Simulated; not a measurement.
# Ca: elastic constants

How stiff is the crystal, and how unevenly? Runs: cell and atoms relaxed (PAW); reference run (PAW); cell relaxed at 10 GPa (PAW); at 10 GPa (PAW).

The COD cell was measured well above room temperature, so it is larger than a cold one.

Computed with an electronic-structure code (DFT LDA, frozen-core PAW, scalar-relativistic unless said, unless a step's input says otherwise).

1 further run of the same task is left out (set aside as unsound or not needed). Runs told in other sessions of the task aren't counted.

**1. The starting structure**

Symmetry: P6_3/mmc, No. 194, hexagonal system. Conventional cell: a = 3.980 Å, b = 3.980 Å, c = 6.520 Å, α = 90.00°, β = 90.00°, γ = 120.00°. Around Ca (site symmetry -6m2) lie 12 Ca at 3.98 to 3.99 Å.

Structure file:

```
CELL_PARAMETERS angstrom
3.98000 0.00000 0.00000
-1.99000 3.44678 0.00000
0.00000 0.00000 6.52000
ATOMIC_POSITIONS crystal
Ca 0.33333 0.66667 0.25000
Ca 0.66667 0.33333 0.75000
```

Cartesian axes are those of the input's lattice vectors. The structure goes back to a database entry.

**2. Cell and atoms relaxed, PAW**

input.yaml

```yaml
crystal:
  lattice:
    - [3.98000000002, 0.0, 0.0]
    - [-1.99000000001, 3.44678110708, 0.0]
    - [0.0, 0.0, 6.52]
  atoms:
    - { symbol: Ca, position: [0.333333333333, 0.666666666667, 0.25] }
    - { symbol: Ca, position: [0.666666666667, 0.333333333333, 0.75] }
kpoints:
  mp_grid: { grid: [14, 14, 8] }
scf:
  occupations: { method: fermi_dirac, width: 0.05 }
hamiltonian:
  xc: lda
  pseudopotentials: { kind: paw }
relax:
  f_tol: 0.002
  max_steps: 80
  cell: {}
output:
  forces: true
  stress: true
```

Started as:

```bash
dft run input.yaml --threads 1 --pin off --max-ram 2560MiB --backend cpu --events-out ev --progress --plain --runs-dir out
```

Output:

```text
Engine: dft
Pseudopotentials: kind: paw
Pseudopotential: Ca, paw, valence charge 10, recommended cutoff 420 eV (normal), Ca.paw
Functional definition: SPW92
  exchange = slater_x
  correlation = pw_c
Crystal: 2 atoms, lattice volume = 89.443 Å³
Basis set: ecut = 420 eV, 1761 PW (Γ)
Bands: 14, of which v1, the nominal top of the filled ones, is band 10 counted from 1 (9 counted from 0)
Symmetry: 24 space group operations
Space group: P63/mmc (ITA 194), of the structure as read, at distance tolerance 4.5e-5 Å
k-points: 120 of 1568
Non-local potential: Ca, projectors of the file, l = 0: 3, l = 1: 2, l = 2: 2
PAW form: soft (Blöchl's): semilocal exchange-correlation on the pseudo side does not see the compensation charge
PAW frozen core: Ca, regenerated for the run's functional, and the local potential with it (the file was generated under x = pbe(κ = 0.804, μ = 0.2195149727645171), c = pbe(β = 0.06672455060314922))
PAW one-centre angular grid: Ca, 110 points (default); XC on 64 Gauss nodes
Initial density: superposition of atomic densities (neutral atoms: chi_scale 0, normalization atom), corrected by the library's trained network
Initial wavefunctions: pseudopotential atomic-orbital guess
Functional: x = slater, c = lda
SCF iter   1: F=—  HF=-3545.104354 eV  |F-HF|=—  |Δ(HF+E_count)|=         —  Δρ=3.64e-3  dr2=7.02e-3  ethr=1.77e-3  ⟨swp⟩=7.6  Hψ=11614  notcnv=0
preconditioner: auto → Kerker (q_TF=auto, 2.126 Å⁻¹)  [metal: Δε(μ)=0.006 eV  Ē_g=2.443 eV  σ=0.050 eV  W_gap=0.03  n_scr=22 (ndim 8)  ℏωp=7.9 eV  f_vac=0.000  D(μ)=2.19/eV (n_scr^D=22)]
SCF iter   2: F=—  HF=-3545.104426 eV  |F-HF|=—  |Δ(HF+E_count)|=   7.19e-5  Δρ=2.05e-3  dr2=2.39e-3  ethr=3.51e-5  ⟨swp⟩=2.2  Hψ=3119  notcnv=0
SCF iter   3: F=—  HF=-3545.104626 eV  |F-HF|=—  |Δ(HF+E_count)|=   2.00e-4  Δρ=3.24e-4  dr2=1.66e-4  ethr=1.19e-5  ⟨swp⟩=2.2  Hψ=2152  notcnv=0
SCF iter   4: F=—  HF=-3545.104634 eV  |F-HF|=—  |Δ(HF+E_count)|=   8.37e-6  Δρ=8.79e-5  dr2=9.76e-6  ethr=8.28e-7  ⟨swp⟩=1.0  Hψ=1680  notcnv=0
SCF iter   5: F=—  HF=-3545.104633 eV  |F-HF|=—  |Δ(HF+E_count)|=   1.07e-6  Δρ=1.02e-5  dr2=1.18e-7  ethr=4.88e-8  ⟨swp⟩=1.8  Hψ=1872  notcnv=0
SCF iter   6: F=-3545.104633 eV  HF=-3545.104633 eV  |F-HF|=6.67e-10  |Δ(HF+E_count)|=   5.83e-8  Δρ=3.55e-6  dr2=1.90e-8  ethr=5.00e-10  ⟨swp⟩=4.0  Hψ=5339  notcnv=0
SCF 1 converged in 6 iterations: F = -3545.104633 eV  dr2 = 1.90e-8
relax step   1: F+E_penalty+E_count = -3545.10463335 eV  Δ(F+E_penalty+E_count) = +0.000e0 eV  max|allowed force component| = 1.561e-17 eV/Å  Δτ_max = 0.0000 Å  P = -2.347 GPa  Ω = 89.443 Å³  (6 SCF iters, dr2 threshold 1.00e-7 eV, accepted)
Crystal: 2 atoms, lattice volume = 83.650 Å³
Basis set: ecut = 420 eV, 1665 PW (Γ)
Initial density: handed on by an earlier stage of this run
Initial wavefunctions: those handed on with the density
iter 1 solved again at ethr=3.79e-6 eV; its pass at ethr=3.10e-3 eV (dr2=7.58e-4 eV) is discarded
SCF iter   1: F=—  HF=-3545.175202 eV  |F-HF|=—  |Δ(HF+E_count)|=         —  Δρ=7.51e-4  dr2=7.14e-4  ethr=3.79e-6  ⟨swp⟩=2.2  Hψ=14439  notcnv=0
preconditioner: auto → Kerker (q_TF=auto, 2.149 Å⁻¹)  [metal: Δε(μ)=0.020 eV  Ē_g=2.472 eV  σ=0.050 eV  W_gap=0.10  n_scr=22 (ndim 8)  ℏωp=8.1 eV  f_vac=0.000  D(μ)=2.10/eV (n_scr^D=22)]
SCF iter   2: F=—  HF=-3545.175141 eV  |F-HF|=—  |Δ(HF+E_count)|=   6.13e-5  Δρ=5.15e-4  dr2=3.43e-4  ethr=3.57e-6  ⟨swp⟩=1.0  Hψ=1680  notcnv=0
SCF iter   3: F=—  HF=-3545.175097 eV  |F-HF|=—  |Δ(HF+E_count)|=   4.44e-5  Δρ=7.16e-5  dr2=7.98e-6  ethr=1.71e-6  ⟨swp⟩=1.6  Hψ=1791  notcnv=0
SCF iter   4: F=—  HF=-3545.175096 eV  |F-HF|=—  |Δ(HF+E_count)|=   7.70e-7  Δρ=2.12e-5  dr2=4.38e-7  ethr=3.99e-8  ⟨swp⟩=1.4  Hψ=1828  notcnv=0
SCF iter   5: F=-3545.175096 eV  HF=-3545.175096 eV  |F-HF|=9.04e-9  |Δ(HF+E_count)|=   2.31e-8  Δρ=4.13e-6  dr2=2.86e-8  ethr=1.00e-9  ⟨swp⟩=4.0  Hψ=4908  notcnv=0
SCF 2 converged in 5 iterations: F = -3545.175096 eV  dr2 = 2.86e-8
relax step   2: F+E_penalty+E_count = -3545.17509581 eV  Δ(F+E_penalty+E_count) = -7.046e-2 eV  max|allowed force component| = 4.452e-17 eV/Å  Δτ_max = 0.0000 Å  P = -1.496 GPa  Ω = 83.650 Å³  energy of the carried Pulay correction = +6.253e-5 eV  (5 SCF iters, dr2 threshold 2.00e-7 eV, accepted)
Crystal: 2 atoms, lattice volume = 75.079 Å³
Basis set: ecut = 420 eV, 1473 PW (Γ)
iter 1 solved again at ethr=1.08e-5 eV; its pass at ethr=3.10e-3 eV (dr2=2.17e-3 eV) is discarded
SCF iter   1: F=—  HF=-3545.209372 eV  |F-HF|=—  |Δ(HF+E_count)|=         —  Δρ=1.40e-3  dr2=2.07e-3  ethr=1.08e-5  ⟨swp⟩=2.2  Hψ=14536  notcnv=0
preconditioner: auto → Kerker (q_TF=auto, 2.188 Å⁻¹)  [metal: Δε(μ)=0.032 eV  Ē_g=2.553 eV  σ=0.050 eV  W_gap=0.16  n_scr=22 (ndim 8)  ℏωp=8.6 eV  f_vac=0.000  D(μ)=2.04/eV (n_scr^D=22)]
SCF iter   2: F=—  HF=-3545.209237 eV  |F-HF|=—  |Δ(HF+E_count)|=   1.35e-4  Δρ=9.61e-4  dr2=1.00e-3  ethr=1.03e-5  ⟨swp⟩=1.0  Hψ=1680  notcnv=0
SCF iter   3: F=—  HF=-3545.209130 eV  |F-HF|=—  |Δ(HF+E_count)|=   1.07e-4  Δρ=1.40e-4  dr2=2.25e-5  ethr=5.01e-6  ⟨swp⟩=1.1  Hψ=1686  notcnv=0
SCF iter   4: F=—  HF=-3545.209125 eV  |F-HF|=—  |Δ(HF+E_count)|=   5.66e-6  Δρ=4.86e-5  dr2=1.50e-6  ethr=1.12e-7  ⟨swp⟩=2.0  Hψ=2654  notcnv=0
SCF iter   5: F=-3545.209125 eV  HF=-3545.209125 eV  |F-HF|=4.96e-8  |Δ(HF+E_count)|=   1.53e-7  Δρ=9.39e-6  dr2=1.10e-7  ethr=1.00e-9  ⟨swp⟩=4.0  Hψ=5889  notcnv=0
SCF 3 converged in 5 iterations: F = -3545.209125 eV  dr2 = 1.10e-7
relax step   3: F+E_penalty+E_count = -3545.20912493 eV  Δ(F+E_penalty+E_count) = -3.403e-2 eV  max|allowed force component| = 9.252e-18 eV/Å  Δτ_max = 0.0000 Å  P = +0.386 GPa  Ω = 75.079 Å³  energy of the carried Pulay correction = +1.632e-4 eV  (5 SCF iters, dr2 threshold 2.00e-7 eV, accepted)
Crystal: 2 atoms, lattice volume = 76.679 Å³
Basis set: ecut = 420 eV, 1521 PW (Γ)
iter 1 solved again at ethr=4.39e-7 eV; its pass at ethr=3.10e-3 eV (dr2=8.78e-5 eV) is discarded
SCF iter   1: F=—  HF=-3545.210823 eV  |F-HF|=—  |Δ(HF+E_count)|=         —  Δρ=2.85e-4  dr2=8.58e-5  ethr=4.39e-7  ⟨swp⟩=2.5  Hψ=13885  notcnv=0
preconditioner: auto → Kerker (q_TF=auto, 2.181 Å⁻¹)  [metal: Δε(μ)=0.023 eV  Ē_g=2.544 eV  σ=0.050 eV  W_gap=0.12  n_scr=22 (ndim 8)  ℏωp=8.5 eV  f_vac=0.000  D(μ)=2.02/eV (n_scr^D=22)]
SCF iter   2: F=—  HF=-3545.210819 eV  |F-HF|=—  |Δ(HF+E_count)|=   4.03e-6  Δρ=1.95e-4  dr2=4.24e-5  ethr=4.29e-7  ⟨swp⟩=1.0  Hψ=1680  notcnv=0
SCF iter   3: F=—  HF=-3545.210816 eV  |F-HF|=—  |Δ(HF+E_count)|=   3.58e-6  Δρ=2.40e-5  dr2=7.11e-7  ethr=2.12e-7  ⟨swp⟩=1.1  Hψ=1697  notcnv=0
SCF iter   4: F=-3545.210816 eV  HF=-3545.210816 eV  |F-HF|=2.71e-9  |Δ(HF+E_count)|=   1.01e-7  Δρ=6.58e-6  dr2=3.83e-8  ethr=1.00e-9  ⟨swp⟩=4.0  Hψ=5299  notcnv=0
SCF 4 converged in 4 iterations: F = -3545.210816 eV  dr2 = 3.83e-8
relax step   4: F+E_penalty+E_count = -3545.21081555 eV  Δ(F+E_penalty+E_count) = -1.691e-3 eV  max|allowed force component| = 2.082e-17 eV/Å  Δτ_max = 0.0000 Å  P = -0.037 GPa  Ω = 76.679 Å³  energy of the carried Pulay correction = +1.437e-4 eV  (4 SCF iters, dr2 threshold 2.00e-7 eV, accepted)
Initial wavefunctions: pseudopotential atomic-orbital guess (no wavefunctions were taken with the density)
iter 1 solved again at ethr=8.10e-8 eV; its pass at ethr=3.10e-3 eV (dr2=1.62e-5 eV) is discarded
SCF iter   1: F=—  HF=-3545.210748 eV  |F-HF|=—  |Δ(HF+E_count)|=         —  Δρ=4.55e-5  dr2=2.35e-7  ethr=8.10e-8  ⟨swp⟩=3.5  Hψ=16219  notcnv=0
preconditioner: auto → Kerker (q_TF=auto, 2.181 Å⁻¹)  [metal: Δε(μ)=0.024 eV  Ē_g=2.543 eV  σ=0.050 eV  W_gap=0.12  n_scr=22 (ndim 8)  ℏωp=8.5 eV  f_vac=0.000  D(μ)=2.02/eV (n_scr^D=22)]
SCF iter   2: F=—  HF=-3545.210748 eV  |F-HF|=—  |Δ(HF+E_count)|=   1.72e-7  Δρ=2.29e-5  dr2=6.68e-8  ethr=1.18e-9  ⟨swp⟩=1.8  Hψ=2325  notcnv=0
SCF iter   3: F=—  HF=-3545.210748 eV  |F-HF|=—  |Δ(HF+E_count)|=   5.30e-9  Δρ=1.20e-6  dr2=2.15e-9  ethr=3.34e-10  ⟨swp⟩=2.0  Hψ=1920  notcnv=0
SCF iter   4: F=—  HF=-3545.210748 eV  |F-HF|=—  |Δ(HF+E_count)|=  3.46e-10  Δρ=3.90e-7  dr2=2.32e-10  ethr=1.07e-11  ⟨swp⟩=1.3  Hψ=1728  notcnv=0
SCF iter   5: F=-3545.210748 eV  HF=-3545.210748 eV  |F-HF|=4.55e-13  |Δ(HF+E_count)|=  5.00e-11  Δρ=6.47e-8  dr2=2.48e-12  ethr=1.00e-12  ⟨swp⟩=4.2  Hψ=7754  notcnv=0
SCF 5 converged in 5 iterations: F = -3545.210748 eV  dr2 = 2.48e-12
relax step   5: F+E_penalty+E_count = -3545.21074818 eV  Δ(F+E_penalty+E_count) = +6.737e-5 eV  max|allowed force component| = 2.429e-17 eV/Å  Δτ_max = 0.0000 Å  P = -0.038 GPa  Ω = 76.679 Å³  stress off target by 4.63e-2 GPa  SCF on the basis re-selected at this cell (its energy is not comparable with the rows above)  (5 SCF iters)
basis re-selected at this cell: Δ(F+E_penalty+E_count) = +6.737e-5 eV, ΔP = -0.001 GPa vs the last step (what re-selecting the basis moved, of the pressure what is left beyond the Pulay correction that the steps carried, after the strain that the cell walked since its last selection, with what the two solves' SCF thresholds leave and, on support functions, any second-order correction that the steps lacked; it is no measure of the basis error at this ecutwfc). This SCF's stress stands 4.63e-2 GPa from its target on what of the cell is left free (relax.cell.stress_tol is 5.00e-2 GPa) and its largest allowed force component is 2.43e-17 eV/Å (relax.f_tol is 2.00e-3 eV/Å): within both
SCF converged after 5 iterations
Free energy (F): -3545.210748 eV
Harris-Foulkes:  -3545.210748 eV  (|F-HF|=4.55e-13)
Internal energy: -3545.192686 eV  (E = F + TS)
E sigma→0 (E₀):  -3545.201717 eV
Entropy (-TS):   -0.018063 eV (-9.031 meV/atom)
Fermi energy:    5.485235 eV
--- Per-component energies (eV) ---
  E_band       = -334.413024
  E_kinetic    = 551.798452
  E_local      = -1644.623571  (includes V_loc(G=0)·N_el)
  E_nonlocal   = 134.536850
  E_hartree    = 546.306006
  E_xc         = -268.020250
  E_vxc        = -336.836836  (∫ρ·V_xc dr)
  E_paw        = -1632.407838  (= ΣΔE_a)
  E_vpaw       = -131.899959  (= ΣTr[D̂ρ^β])
  E_aug_tail   = -0.000010  (compensation charges beyond the density's cutoff)
  E_ewald      = -1233.348657
  E_core_change = 0.566332  (= ΣΔE_core)
  E_smearing   = -0.018063  (= −TS)
  E_closure    = -0.000000  (closes the sum)
  Σ components = -3545.210748   (vs F -3545.210748, Δ=0.00e0)
--- Forces (eV/Å), atoms counted from 1 ---
  atom   1  Ca     0.00000000    -0.00000000    -0.00000000
  atom   2  Ca     0.00000000     0.00000000     0.00000000
  max |Σ_I F_I| component: 9.25e-18 eV/Å
--- Stress (GPa, compression-positive) ---
       -0.046290       0.000000      -0.000000
        0.000000      -0.046290       0.000000
       -0.000000       0.000000      -0.021615
  P = ⅓ Tr σ = -0.0381 GPa (-0.381 kbar)
--- Relaxed structure (4 steps of the walk, 4 accepted, 1 SCFs on fresh bases) ---
  F+E_penalty+E_count = -3545.21074818 eV   max|allowed force component| = 2.429e-17 eV/Å   (the final SCF, on the basis selected at the relaxed cell)
  cell:  # Å, volume = 76.6786 Å³
    - [3.7693009167765155, -1.2797806245150312e-32, 2.856653179721052e-34]
    - [-1.8846504583882577, 3.2643103484364366, -7.613162148460588e-34]
    - [4.679743399921107e-34, -1.1699358499802767e-33, 6.231917328772208]
  atoms:
    - { symbol: Ca, position: [0.3333333333333334, 0.6666666666666669, 0.25] }
    - { symbol: Ca, position: [0.6666666666666669, 0.3333333333333334, 0.75] }
```

Run time: 21 s. Hardware: 1 thread of Arm Neoverse V2, shared host; peak memory 0.4 GiB.

The steps of the relaxation:

| step | energy from step 1 (eV/cell) | largest force component (eV/Å) | pressure (GPa) | volume (Å³) |
| --- | --- | --- | --- | --- |
| 1 | 0.0000 | 0.0000 | -2.35 | 89.44 |
| 2 | -0.0705 | 0.0000 | -1.50 | 83.65 |
| 3 | -0.1045 | 0.0000 | 0.39 | 75.08 |
| 4 | -0.1062 | 0.0000 | -0.04 | 76.68 |
| 5 | -0.1061 | 0.0000 | -0.04 | 76.68 |

Step 1 is the start. Step 5 repeats the geometry before on a plane-wave basis chosen anew for that cell, so the energy can jump there without any move; the table keeps such jumps.

| input's cell | before | after | change |
| --- | --- | --- | --- |
| a (Å) | 3.980 | 3.769 | -5.3 % |
| b (Å) | 3.980 | 3.769 | -5.3 % |
| c (Å) | 6.520 | 6.232 | -4.4 % |
| volume (Å³/atom) | 44.72 | 38.34 | -14.3 % |

(Continued in part 2 of 4.)
